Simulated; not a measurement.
**BaTiO3: guest atoms put in**

The task, for BaTiO3: relax the crystal, put Li on empty sites and find the uptake energy and the swelling and put Na on empty sites and find the uptake energy and the swelling.

Method: DFT PBE+U+D3(BJ), scalar-relativistic, plane waves, PAW.

## Step 1: The structure to begin with

It takes space group Pm-3m (No. 221, cubic). Conventional cell: a = 4.006 Å, b = 4.006 Å, c = 4.006 Å, α = 90.00°, β = 90.00°, γ = 90.00°. Around Ba (site symmetry m-3m) lie 12 O at 2.83 Å. Ti (site symmetry m-3m) is surrounded by 6 O at 2.00 Å. Around O (site symmetry 4/mmm) lie 2 Ti at 2.00 Å and 4 Ba at 2.83 Å.

As a file:

```
Ba Ti O
1.0
     4.00600    0.00000    0.00000
     0.00000    4.00600    0.00000
     0.00000    0.00000    4.00600
Ba Ti O
1 1 3
Direct
  0.50000 0.50000 0.50000
  0.00000 0.00000 0.00000
  0.50000 0.00000 0.00000
  0.00000 0.50000 0.00000
  0.00000 0.00000 0.50000
```

The structure comes from the Crystallography Open Database.

## Step 2: Quick check of gap, pressure and forces

input.yaml reads:

```yaml
crystal:
  lattice:
    - [4.006, 0.0, 0.0]
    - [0.0, 4.006, 0.0]
    - [0.0, 0.0, 4.006]
  atoms:
    - { symbol: Ba, position: [0.5, 0.5, 0.5] }
    - { symbol: Ti, position: [0.0, 0.0, 0.0], spin: 1.0 }
    - { symbol: O, position: [0.5, 0.0, 0.0] }
    - { symbol: O, position: [0.0, 0.5, 0.0] }
    - { symbol: O, position: [0.0, 0.0, 0.5] }
basis:
  ecutwfc: 420
kpoints:
  mp_grid: { grid: [4, 4, 4] }
hamiltonian:
  xc: pbe
  dispersion: d3bj
  hubbard: { sites: [{ species: Ti, l: d, u_eff: 4.0 }] }
scf:
  occupations: { method: gaussian, width: 0.1 }
  lower_state_search: "off"
output:
  forces: true
  stress: true
  eigenvalues: true
  populations: true
magnetization:
  spin_polarized: true
```

On the command line:

```
$ dft run input.yaml --threads 2 --pin off --max-ram 5120MiB --backend cpu --events-out ev --progress --plain --runs-dir out
```

Output (excerpt; [...] marks lines left out):

```text
Warning: RAYON_NUM_THREADS=2 ignored (pool sized by the plan → 2); use --threads N
Ba: projections on atomic orbitals take those of the free atom [Kr 4d10] 5s2 5p6 6s2, of charge +0.00 (hamiltonian.pseudopotentials.projection_atoms); the dataset's partial waves leave at most 9.7e-6 of an orbital's norm unspanned inside its sphere
Ti: projections on atomic orbitals take those of the free atom [Ne] 3s2 3p6 3d2 4s2, of charge +0.00 (hamiltonian.pseudopotentials.projection_atoms); the dataset's partial waves leave at most 4.1e-7 of an orbital's norm unspanned inside its sphere
O: projections on atomic orbitals take those of the free atom [He] 2s2 2p4, of charge +0.00 (hamiltonian.pseudopotentials.projection_atoms); the dataset's partial waves leave at most 1.9e-8 of an orbital's norm unspanned inside its sphere
[...]
Pseudopotentials: kind: paw
Pseudopotential: Ba, paw, valence charge 10, recommended cutoff 420 eV (normal), Ba.paw
Pseudopotential: Ti, paw, valence charge 12, recommended cutoff 420 eV (normal), Ti.paw
Pseudopotential: O, paw, valence charge 6, recommended cutoff 420 eV (normal), O.paw
Functional definition: PBE
[...]
Crystal: 5 atoms, lattice volume = 64.288 Å³
Basis set: ecut = 420 eV, 1237 PW (Γ), exchange–correlation on 54×54×54 points (8 copies of the dense FFT grid, shifted against one another)
Bands: 26, of which v1, the nominal top of the filled ones, is band 20 counted from 1 (19 counted from 0)
Symmetry: 48 space group operations
Space group: Pm-3m (ITA 221), of the structure as read, at distance tolerance 4.0e-5 Å
[...]
WARN: the starting moments were not kept: the SCF closed with an absolute magnetisation of 2.9e-6 μB, where they sum to 1 μB in size (1 site). That is at most 0.1 of that sum. Measured as dr2_m measures the in/out step, that magnetisation stands 1.8e-12 eV from none, at or under the [...]
SCF converged after 15 iterations
Magnetization: 0.0000 μB (20.0000 up, 20.0000 down)
Absolute magnetization: 0.0000 μB (∫|ρ↑−ρ↓|, with the PAW one-centre terms)
Spin contamination: 0.0000 ħ² per cell (⟨S²⟩ above its minimum at these occupations)
Per-site moments (μB) at R_I (Å): [(2.906235738384392e-8, 1.1684762782412403), (1.2681641720184111e-7, 0.8262375000000001), (-1.9336934729849415e-7, 0.8262375000000001), (-1.9336934742454647e-7, 0.8262375000000001), (-1.9336934720886123e-7, 0.8262375000000001)]
Free energy (F): -10157.410141 eV
[...]
E sigma→0 (E₀):  -10157.410141 eV
Fermi energy:    11.565943 eV
[...]
--- Forces (eV/Å), atoms counted from 1 ---
  atom   1  Ba     0.00000000     0.00000000     0.00000000
  atom   2  Ti    -0.00000000     0.00000000     0.00000000
  atom   3  O      0.00000000    -0.00000000     0.00000000
  atom   4  O      0.00000000     0.00000000     0.00000000
  atom   5  O      0.00000000     0.00000000     0.00000000
[...]
--- Stress (GPa, compression-positive) ---
       -0.474230       0.000000      -0.000000
        0.000000      -0.474230       0.000000
        0.000000       0.000000      -0.474230
  P = ⅓ Tr σ = -0.4742 GPa (-4.742 kbar)
--- Band table (eV; the first three rows and the last of 20) ---
[... band rows left out ...]
[...]
Occupation matrices written to <dir>
--- Löwdin populations: 5 sites ---
  site symbol       q [e]    m [muB]
     0     Ba      8.2303     0.0000
     1     Ti     10.6125     0.0000
     2      O      6.9265    -0.0000
     3      O      6.9265    -0.0000
     4      O      6.9265    -0.0000
  spilling = 0.009441 (of n_electrons = 40.000000)
```

Run time: 3.7 s. Hardware: 2 threads of Intel Xeon Platinum 8259CL at 2.50GHz (Skylake/Cascade Lake), shared host; peak memory 0.44 GiB.

Per atom:

```tsv
atom	Löwdin electrons
Ba1	8.23
Ti2	10.61
O3	6.93
O4	6.93
O5	6.93
```

The Löwdin counts miss 0.38 of the 40 electrons, which the atomic orbitals do not span, so they are no charges.

The probe gives pressure -0.5 GPa, largest force 0.00 eV/Å, gap on this mesh 2.24 eV. The gap decides the next run's mesh: 6×6×6 points and a smearing of 0.02 eV.

## Step 3: The relaxation

input.yaml reads:

```yaml
crystal:
  lattice:
    - [4.006, 0.0, 0.0]
    - [0.0, 4.006, 0.0]
    - [0.0, 0.0, 4.006]
  atoms:
    - { symbol: Ba, position: [0.5, 0.5, 0.5] }
    - { symbol: Ti, position: [0.0, 0.0, 0.0] }
    - { symbol: O, position: [0.5, 0.0, 0.0] }
    - { symbol: O, position: [0.0, 0.5, 0.0] }
    - { symbol: O, position: [0.0, 0.0, 0.5] }
basis:
  ecutwfc: 420
kpoints:
  mp_grid: { grid: [6, 6, 6] }
hamiltonian:
  xc: pbe
  dispersion: d3bj
  hubbard: { sites: [{ species: Ti, l: d, u_eff: 4.0 }] }
scf:
  occupations: { method: gaussian, width: 0.02 }
output:
  forces: true
  stress: true
  eigenvalues: true
  write_density: true
  write_potential: true
  elf: true
  volumetric_format: npy
relax:
  adjacent_minimum: "off"
  f_tol: 0.02
  max_steps: 70
  cell: { stress_tol: 0.1 }
```

On the command line:

```
$ dft run input.yaml --threads 2 --pin off --max-ram 5120MiB --backend cpu --events-out ev --progress --plain --runs-dir out
```

Output:

```text
Warning: RAYON_NUM_THREADS=2 ignored (pool sized by the plan → 2); use --threads N
Ba: projections on atomic orbitals take those of the free atom [Kr 4d10] 5s2 5p6 6s2, of charge +0.00 (hamiltonian.pseudopotentials.projection_atoms); the dataset's partial waves leave at most 9.7e-6 of an orbital's norm unspanned inside its sphere
Ti: projections on atomic orbitals take those of the free atom [Ne] 3s2 3p6 3d2 4s2, of charge +0.00 (hamiltonian.pseudopotentials.projection_atoms); the dataset's partial waves leave at most 4.1e-7 of an orbital's norm unspanned inside its sphere
O: projections on atomic orbitals take those of the free atom [He] 2s2 2p4, of charge +0.00 (hamiltonian.pseudopotentials.projection_atoms); the dataset's partial waves leave at most 1.9e-8 of an orbital's norm unspanned inside its sphere
Engine: dft, x86_64-unknown-linux-gnu
[... 5 set-up lines as earlier in the session ...]
  parameter kappa = 0.804
  parameter beta = 0.06672455060314922
  exchange = pbe_x(kappa = kappa, mu = beta*pi^2/3)
  correlation = pbe_c(beta = beta)
Crystal: 5 atoms, lattice volume = 64.288 Å³
Basis set: ecut = 420 eV, 1237 PW (Γ), exchange–correlation on 54×54×54 points (8 copies of the dense FFT grid, shifted against one another)
Bands: 25, of which v1, the nominal top of the filled ones, is band 20 counted from 1 (19 counted from 0)
[... 2 set-up lines as earlier in the session ...]
k-points: 20 of 216
Non-local potential: Ba, projectors of the file, l = 0: 3, l = 1: 2, l = 2: 2, l = 3: 2
Non-local potential: Ti, projectors of the file, l = 0: 3, l = 1: 2, l = 2: 3, l = 3: 1
Non-local potential: O, projectors of the file, l = 0: 2, l = 1: 2, l = 2: 1
PAW form: soft (Blöchl's): semilocal exchange-correlation on the pseudo side does not see the compensation charge
PAW one-centre angular grid: Ba, 194 points (default); XC on 64 Gauss nodes
PAW one-centre angular grid: Ti, 590 points (default); XC on 64 Gauss nodes
PAW one-centre angular grid: O, 110 points (default); XC on 64 Gauss nodes
Initial density: superposition of atomic densities (chi_scale 0.1, normalization cell, long waves kept (reshape's long-wave potential 0.00 eV rms))
Initial wavefunctions: pseudopotential atomic-orbital guess
Functional: x = pbe(κ = 0.804, μ = 0.2195149727645171), c = pbe(β = 0.06672455060314922)
SCF iter   1: F=—  HF=-10158.200173 eV  |F-HF|=—  |Δ(HF+E_count)|=         —  Δρ=6.17e-2  dr2=3.64e0  ethr=3.10e-3  ⟨swp⟩=7.8  Hψ=2706  notcnv=0
preconditioner: auto → Resta (q_TF=auto, 2.521 Å⁻¹)  ε∞=5.3  [insulator: Δε(μ)=3.473 eV  Ē_g=12.184 eV  σ=0.020 eV  W_gap=1.00  n_scr=18 (ndim 8)  ℏωp=25.4 eV  f_vac=0.000  D(μ)=0.00/eV (n_scr^D=0)  ε∞_Penn≈5.3]
SCF iter   2: F=—  HF=-10157.503590 eV  |F-HF|=—  |Δ(HF+E_count)|=   6.97e-1  Δρ=3.25e-2  dr2=6.31e-1  ethr=3.10e-3  ⟨swp⟩=3.0  Hψ=1228  notcnv=0  defer=20
SCF iter   3: F=—  HF=-10157.431853 eV  |F-HF|=—  |Δ(HF+E_count)|=   7.17e-2  Δρ=1.44e-2  dr2=1.73e-1  ethr=1.58e-3  ⟨swp⟩=2.2  Hψ=771  notcnv=0  defer=20
SCF iter   4: F=—  HF=-10157.423818 eV  |F-HF|=—  |Δ(HF+E_count)|=   8.04e-3  Δρ=6.99e-3  dr2=2.84e-2  ethr=4.33e-4  ⟨swp⟩=2.4  Hψ=844  notcnv=0  defer=20
SCF iter   5: F=—  HF=-10157.424620 eV  |F-HF|=—  |Δ(HF+E_count)|=   8.02e-4  Δρ=1.75e-3  dr2=1.95e-3  ethr=7.09e-5  ⟨swp⟩=3.6  Hψ=1090  notcnv=0  defer=20
SCF iter   6: F=—  HF=-10157.425171 eV  |F-HF|=—  |Δ(HF+E_count)|=   5.51e-4  Δρ=4.05e-4  dr2=1.05e-4  ethr=4.87e-6  ⟨swp⟩=2.1  Hψ=805  notcnv=0  defer=20
SCF iter   7: F=—  HF=-10157.425219 eV  |F-HF|=—  |Δ(HF+E_count)|=   4.86e-5  Δρ=7.63e-5  dr2=3.14e-6  ethr=2.62e-7  ⟨swp⟩=2.1  Hψ=841  notcnv=0  defer=20
SCF iter   8: F=—  HF=-10157.425223 eV  |F-HF|=—  |Δ(HF+E_count)|=   3.56e-6  Δρ=1.23e-5  dr2=1.36e-7  ethr=7.86e-9  ⟨swp⟩=2.0  Hψ=792  notcnv=0  defer=20
SCF iter   9: F=-10157.425223 eV  HF=-10157.425223 eV  |F-HF|=1.97e-9  |Δ(HF+E_count)|=   1.38e-7  Δρ=1.57e-6  dr2=1.67e-9  ethr=2.50e-10  ⟨swp⟩=14.4  Hψ=3980  notcnv=0
SCF 1 converged in 9 iterations: F = -10157.425223 eV  dr2 = 1.67e-9
relax step   1: F+E_penalty+E_count = -10157.42522307 eV  Δ(F+E_penalty+E_count) = +0.000e0 eV  max|allowed force component| = 5.916e-30 eV/Å  Δτ_max = 0.0000 Å  P = -0.504 GPa  Ω = 64.288 Å³  (9 SCF iters, dr2 threshold 1.00e-7 eV, accepted)
Crystal: 5 atoms, lattice volume = 64.087 Å³
Initial density: handed on by an earlier stage of this run
Initial wavefunctions: those handed on with the density
iter 1 solved again at ethr=2.66e-7 eV; its pass at ethr=3.10e-3 eV (dr2=1.06e-4 eV) is discarded
SCF iter   1: F=—  HF=-10157.426209 eV  |F-HF|=—  |Δ(HF+E_count)|=         —  Δρ=4.35e-4  dr2=1.04e-4  ethr=2.66e-7  ⟨swp⟩=2.2  Hψ=2582  notcnv=0
preconditioner: auto → Resta (q_TF=auto, 2.522 Å⁻¹)  ε∞=5.8  [insulator: Δε(μ)=2.269 eV  Ē_g=11.924 eV  σ=0.020 eV  W_gap=1.00  n_scr=18 (ndim 8)  ℏωp=26.2 eV  f_vac=0.000  D(μ)=0.00/eV (n_scr^D=0)  ε∞_Penn≈5.8]
SCF iter   2: F=—  HF=-10157.426194 eV  |F-HF|=—  |Δ(HF+E_count)|=   1.46e-5  Δρ=2.19e-4  dr2=2.61e-5  ethr=2.59e-7  ⟨swp⟩=2.0  Hψ=799  notcnv=0
SCF iter   3: F=—  HF=-10157.426191 eV  |F-HF|=—  |Δ(HF+E_count)|=   3.22e-6  Δρ=7.17e-5  dr2=1.69e-6  ethr=6.52e-8  ⟨swp⟩=2.6  Hψ=852  notcnv=0
SCF iter   4: F=-10157.426192 eV  HF=-10157.426192 eV  |F-HF|=7.90e-8  |Δ(HF+E_count)|=   9.87e-7  Δρ=1.33e-5  dr2=8.03e-8  ethr=1.25e-9  ⟨swp⟩=9.8  Hψ=3817  notcnv=0
SCF 2 converged in 4 iterations: F = -10157.426192 eV  dr2 = 8.03e-8
relax step   2: F+E_penalty+E_count = -10157.42619210 eV  Δ(F+E_penalty+E_count) = -9.690e-4 eV  max|allowed force component| = 4.602e-30 eV/Å  Δτ_max = 0.0000 Å  P = +0.042 GPa  Ω = 64.087 Å³  energy of the carried Pulay correction = +6.783e-4 eV  (4 SCF iters, dr2 threshold 5.00e-7 eV, accepted)
Initial wavefunctions: pseudopotential atomic-orbital guess (no wavefunctions were taken with the density)
iter 1 solved again at ethr=2.42e-8 eV; its pass at ethr=3.10e-3 eV (dr2=9.69e-6 eV) is discarded
SCF iter   1: F=—  HF=-10157.425148 eV  |F-HF|=—  |Δ(HF+E_count)|=         —  Δρ=4.09e-5  dr2=2.23e-7  ethr=2.42e-8  ⟨swp⟩=3.2  Hψ=4069  notcnv=0
preconditioner: auto → Resta (q_TF=auto, 2.522 Å⁻¹)  ε∞=5.8  [insulator: Δε(μ)=2.262 eV  Ē_g=11.921 eV  σ=0.020 eV  W_gap=1.00  n_scr=18 (ndim 8)  ℏωp=26.2 eV  f_vac=0.000  D(μ)=0.00/eV (n_scr^D=0)  ε∞_Penn≈5.8]
SCF iter   2: F=—  HF=-10157.425146 eV  |F-HF|=—  |Δ(HF+E_count)|=   2.10e-6  Δρ=2.11e-5  dr2=1.14e-7  ethr=5.57e-10  ⟨swp⟩=2.0  Hψ=856  notcnv=0
SCF iter   3: F=—  HF=-10157.425146 eV  |F-HF|=—  |Δ(HF+E_count)|=   7.88e-8  Δρ=1.07e-5  dr2=2.81e-8  ethr=2.85e-10  ⟨swp⟩=2.5  Hψ=801  notcnv=0
SCF iter   4: F=—  HF=-10157.425147 eV  |F-HF|=—  |Δ(HF+E_count)|=   2.60e-8  Δρ=1.46e-6  dr2=9.95e-10  ethr=7.03e-11  ⟨swp⟩=2.5  Hψ=929  notcnv=0
SCF iter   5: F=-10157.425147 eV  HF=-10157.425147 eV  |F-HF|=2.66e-10  |Δ(HF+E_count)|=   1.45e-9  Δρ=6.07e-7  dr2=1.63e-10  ethr=1.00e-12  ⟨swp⟩=7.0  Hψ=2590  notcnv=0
SCF 3 converged in 5 iterations: F = -10157.425147 eV  dr2 = 1.63e-10
relax step   3: F+E_penalty+E_count = -10157.42514650 eV  Δ(F+E_penalty+E_count) = +1.046e-3 eV  max|allowed force component| = 2.659e-29 eV/Å  Δτ_max = 0.0000 Å  P = +0.023 GPa  Ω = 64.087 Å³  stress off target by 2.27e-2 GPa  SCF on the basis re-selected at this cell (its energy is not comparable with the rows above)  (5 SCF iters)
basis re-selected at this cell: Δ(F+E_penalty+E_count) = +1.046e-3 eV, ΔP = -0.019 GPa vs the last step (what re-selecting the basis moved, of the pressure what is left beyond the Pulay correction that the steps carried, after the strain that the cell walked since its last selection, with what the two solves' SCF thresholds leave and, on support functions, any second-order correction that the steps lacked; it is no measure of the basis error at this ecutwfc). This SCF's stress stands 2.27e-2 GPa from its target on what of the cell is left free (relax.cell.stress_tol is 1.00e-1 GPa) and its largest allowed force component is 2.66e-29 eV/Å (relax.f_tol is 2.00e-2 eV/Å): within both
SCF converged after 5 iterations
Free energy (F): -10157.425147 eV
Harris-Foulkes:  -10157.425147 eV  (|F-HF|=2.66e-10)
Internal energy: -10157.425147 eV  (E = F + TS)
E sigma→0 (E₀):  -10157.425147 eV
Fermi energy:    11.620651 eV
--- Per-component energies (eV) ---
  E_band       = -142.366953
  E_kinetic    = 969.982650
  E_local      = -2086.453309  (includes V_loc(G=0)·N_el)
  E_nonlocal   = 201.933073
  E_hartree    = 812.033894
  E_xc         = -491.910600
  E_vxc        = -546.710871  (∫ρ·V_xc dr)
  E_hubbard    = 3.347474  (on-site DFT+U / exact-exchange correction)
  E_vhub       = 2.331375  (the Hubbard potential's part of the band-sum identity)
  E_paw        = -6743.686898  (= ΣΔE_a)
  E_vpaw       = -307.524913  (= ΣTr[D̂ρ^β])
  E_aug_tail   = 0.007566  (compensation charges beyond the density's cutoff)
  E_ewald      = -2821.353309
  E_disp       = -1.325687  (pairwise vdW)
  E_smearing   = -0.000000  (= −TS)
  E_closure    = -0.000000  (closes the sum)
  Σ components = -10157.425147   (vs F -10157.425147, Δ=0.00e0)
--- Forces (eV/Å), atoms counted from 1 ---
  atom   1  Ba    -0.00000000    -0.00000000     0.00000000
  atom   2  Ti     0.00000000     0.00000000     0.00000000
  atom   3  O     -0.00000000     0.00000000    -0.00000000
  atom   4  O      0.00000000    -0.00000000    -0.00000000
  atom   5  O      0.00000000     0.00000000     0.00000000
  max |Σ_I F_I| component: 4.59e-29 eV/Å
--- Stress (GPa, compression-positive) ---
        0.022696      -0.000000       0.000000
       -0.000000       0.022696       0.000000
        0.000000       0.000000       0.022696
  P = ⅓ Tr σ = 0.0227 GPa (0.227 kbar)
--- Band table (eV; the first three rows and the last of 20) ---
  k-point 0: bands = ["-47.1925", "-23.3602", "-23.3602", "-23.3602", "-14.1977", "-6.4207", "-5.6359", "-5.6359", "0.6011", "0.6011", "0.6011", "8.0898", "8.0898", "8.0898", "9.3611", "9.3611", "9.3611", "10.3375", "10.3375", "10.3375", "12.7516", "12.7516", "12.7516", "14.1899", "14.1899"]
  k-point 1: bands = ["-47.1923", "-23.3712", "-23.3598", "-23.3598", "-14.1678", "-6.4371", "-5.6288", "-5.6274", "0.6474", "0.6474", "0.7085", "7.6502", "8.0166", "8.0166", "9.1366", "9.1366", "9.1435", "9.7221", "10.1645", "10.1645", "12.7790", "13.1786", "13.1786", "14.2011", "14.8751"]
  k-point 2: bands = ["-47.1915", "-23.3931", "-23.3588", "-23.3588", "-14.1067", "-6.5405", "-5.6145", "-5.5245", "0.7440", "0.7440", "0.9196", "6.8228", "7.7907", "7.7907", "8.7660", "8.8697", "8.8697", "8.8839", "9.8742", "9.8742", "12.8354", "13.9098", "13.9098", "14.2162", "15.8330"]
  k-point 19: bands = ["-47.1903", "-23.3991", "-23.3991", "-23.3991", "-13.9283", "-5.5089", "-5.5089", "-5.5089", "-0.0735", "-0.0735", "-0.0735", "5.8312", "6.6456", "6.6456", "8.2813", "8.2813", "8.2813", "10.4897", "10.4897", "10.4897", "14.8146", "14.8146", "14.8146", "17.2234", "17.2234"]
Occupation matrices written to <dir>
--- Relaxed structure (2 steps of the walk, 2 accepted, 1 SCFs on fresh bases) ---
  F+E_penalty+E_count = -10157.42514650 eV   max|allowed force component| = 2.659e-29 eV/Å   (the final SCF, on the basis selected at the relaxed cell)
  cell:  # Å, volume = 64.0872 Å³
    - [4.001815445549712, 6.419766481290786e-35, 0.0]
    - [3.209883240645393e-35, 4.001815445549712, 0.0]
    - [-3.209883240645393e-35, 0.0, 4.001815445549712]
  atoms:
    - { symbol: Ba, position: [0.49999999999999994, 0.49999999999999994, 0.49999999999999994] }
    - { symbol: Ti, position: [-5.258327200882524e-37, -2.0031722670028662e-37, -1.8779740003151866e-38] }
    - { symbol: O, position: [0.49999999999999994, 3.0047584005042873e-37, -1.8779740003151866e-38] }
    - { symbol: O, position: [-9.014275201512895e-37, 0.49999999999999994, -5.007930667507166e-38] }
    - { symbol: O, position: [-5.258327200882526e-37, -7.511896001260747e-38, 0.49999999999999994] }
```

Run time: 7.4 s. Hardware: 2 threads of Intel Xeon Platinum 8259CL at 2.50GHz (Skylake/Cascade Lake), shared host; peak memory 0.48 GiB.

The steps of the relaxation:

| step | E - E(step 1) (eV/cell) | largest force component (eV/Å) | pressure (GPa) | volume (Å³) |
| --- | --- | --- | --- | --- |
| 1 | 0.0000 | 0.0000 | -0.50 | 64.29 |
| 2 | -0.0010 | 0.0000 | 0.04 | 64.09 |
| 3 | 0.0001 | 0.0000 | 0.02 | 64.09 |

Step 1 is the start. Step 3 repeats the geometry before it on a plane-wave basis chosen anew for that cell, so its energy need not be comparable with the rows above.

|  | before | after | change |
| --- | --- | --- | --- |
| a (Å) | 4.006 | 4.002 | -0.1 % |
| b (Å) | 4.006 | 4.002 | -0.1 % |
| c (Å) | 4.006 | 4.002 | -0.1 % |
| volume (Å³/atom) | 12.86 | 12.82 | -0.3 % |
| shortest distance (Å) | 2.003 | 2.001 | -0.1 % |
| space group (0.01 Å) | Pm-3m | Pm-3m | same |

Forces and stress were held to the start's 48 operations: a distortion of lower symmetry was not tested.

Density in a lattice plane of the grid's cell (edges 4.00 and 4.00 Å, at 0.000 of the third edge), which holds Ti and O.

Ten even steps from ' ' (0.04 e/Å³) to '@' (9.95 e/Å³):
```
@@%%##==::      ..::==******==::..      ::==##%%
##**==::..        ..::--==--::..        ..::==**
----::..            ..........            ..::--
....                                          ..
                                                
                                                
::....                                      ....
==--::..                                  ..::--
****==::..                              ..::==**
##**++--..                              ..--++**
****==::..                              ..::==**
==--::..                                  ..::--
::....                                      ....
                                                
                                                
....                                          ..
----::..            ..........            ..::--
##**==::..        ..::--==--::..        ..::==**
@@%%##==::      ..::==******==::..      ::==##%%
@@@@%%++::..    ..--++**##**++--..    ..::++%%@@
```
Columns run along the first of these edges and rows up along the second, over one cell in 24 and 20 even steps from the bottom left corner. Atoms in the plane (fractional): Ti at (1.00, 1.00), O at (0.50, 1.00), O at (1.00, 0.50).

ELF in the same plane.

Values, 12 rows by 12 columns:
```
0.40 0.61 0.43 0.22 0.78 0.77 0.66 0.77 0.78 0.22 0.43 0.61
0.56 0.43 0.15 0.15 0.60 0.79 0.81 0.79 0.60 0.15 0.15 0.43
0.25 0.22 0.15 0.09 0.22 0.48 0.58 0.48 0.22 0.09 0.15 0.22
0.80 0.78 0.60 0.22 0.06 0.08 0.11 0.08 0.06 0.22 0.60 0.78
0.62 0.77 0.79 0.48 0.08 0.03 0.02 0.03 0.08 0.48 0.79 0.77
0.27 0.66 0.81 0.58 0.11 0.02 0.01 0.02 0.11 0.58 0.81 0.66
0.62 0.77 0.79 0.48 0.08 0.03 0.02 0.03 0.08 0.48 0.79 0.77
0.80 0.78 0.60 0.22 0.06 0.08 0.11 0.08 0.06 0.22 0.60 0.78
0.25 0.22 0.15 0.09 0.22 0.48 0.58 0.48 0.22 0.09 0.15 0.22
0.56 0.43 0.15 0.15 0.60 0.79 0.81 0.79 0.60 0.15 0.15 0.43
0.40 0.61 0.43 0.22 0.78 0.77 0.66 0.77 0.78 0.22 0.43 0.61
0.00 0.40 0.56 0.25 0.80 0.62 0.27 0.62 0.80 0.25 0.56 0.40
```
Columns run along the first of these edges and rows up along the second, over one cell in 12 and 12 even steps from the bottom left corner. Atoms in the plane (fractional): Ti at (1.00, 1.00), O at (0.50, 1.00), O at (1.00, 0.50).

Both are smooth fields of the valence electrons: close to the nuclei they are not physical.

The highest ELF values outside the cores: 0.83 in the shell around O, 0.6 Å from O.

(Part 1 of 2 ends here.)
